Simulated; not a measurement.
BIr: equation of state with PBE0

The system is BIr.

```xyz
2
Lattice="3.0421 0.0000 0.0000 -1.5211 2.6345 0.0000 0.0000 0.0000 2.7030" Properties=species:S:1:pos:R:3 pbc="T T T"
Ir    1.5211    0.8782    0.0000
B     0.0000    0.0000    1.3515
```

The cell comes from a database or a generator and needn't be the stable form of this composition.

```yaml
Program: an electronic-structure code
Task: equation of state
Functional: PBE0
Potentials_or_basis: built-in PAW
Cutoff: 420 eV
Density_cutoff: 1680 eV
k_mesh: 6 × 6 × 6
Occupations: fermi-dirac, width 0.05 eV
Spin: no spin polarisation
```

```yaml
Equilibrium_volume: 10.64 Å³/atom
Bulk_modulus_at_fixed_shape_and_positions: 328 GPa
Pressure_derivative_of_the_bulk_modulus: "6.0 (rough: it moves with the points fitted)"
```

Energy against volume, from the lowest point:
| volume (Å³/atom) | energy (meV/atom) |
| --- | --- |
| 10.182 | 22.72 |
| 10.398 | 5.96 |
| 10.615 | 0.00 |
| 10.832 | 3.69 |
| 11.048 | 16.01 |
| 11.265 | 31.57 |
| 11.481 | 57.62 |


Caveat: the k mesh is coarse (spacing up to 0.40 Å⁻¹), so the values aren't converged, least of all with exact exchange; the fit is doubtful: noisy points or a state that changes with volume; the cell was scaled at fixed shape and fractional positions, which overstates the stiffness of a crystal with free parameters, most of all of layers and chains; the PAW data sets were made with another functional, which shifts forces and pressure a little. Spin-orbit coupling is left out, which matters for the levels of Ir.

Cost: a run of the PBE0 equation of state behind this (2 atoms in its input) took 3.8 min of wall time on 2 threads of Intel Xeon at 2.7 GHz. The host was shared, so the time is rough. The program was a development build.
